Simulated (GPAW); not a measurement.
AlFe3B:

```
Fe Al B
1.0
     3.82232    0.00000    0.00000
     0.00000    3.82232    0.00000
     0.00000    0.00000    3.82232
Fe Al B
3 1 1
Direct
  0.00000 0.00000 0.50000
  0.00000 0.50000 0.00000
  0.50000 0.00000 0.00000
  0.50000 0.50000 0.50000
  0.00000 0.00000 0.00000
```

The cell comes from a database or a generator and needn't be the stable form of this composition.

Base run:

* Program: GPAW 26.7.0
* Functional: PBEsol
* Potentials or basis: PAW data sets generated in the run's folder for this functional
* Cutoff: 800 eV
* Basis: pw
* k mesh: 7 × 7 × 7
* Occupations: fermi-dirac, width 0.05 eV
* Spin: collinear spin, ferromagnetic start
* Starting moments: [3.0, 3.0, 3.0, 0.0, 0.0] μB
* Hubbard terms: Fe d U = 8 eV

Its results: pressure 42.1 GPa; net moment 9.26 μB per cell; site moments Fe +3.31; Al -0.16; B -0.06 μB.

Problem. The run is repeated on the same cell with these changes: hubbard terms from Fe d U = 8 eV to none. What comes out?

Solution. Pressure -5.6 GPa; net moment 4.12 μB per cell; site moments Fe +1.47; Al -0.07; B -0.05 μB.

Caveats: the pressure on the cell as given is tens of GPa (some runs); the U is typed as a test and isn't derived for this compound (some runs).

Not every run made on this cell is shown here.

Wall times with 5 atoms in the input: PBEsol band structure, 3.5 min; PBEsol+U band structure, 4.1 min. They ran on one thread of Arm Neoverse V2. This isn't a like-for-like benchmark. The hosts were shared with other jobs.
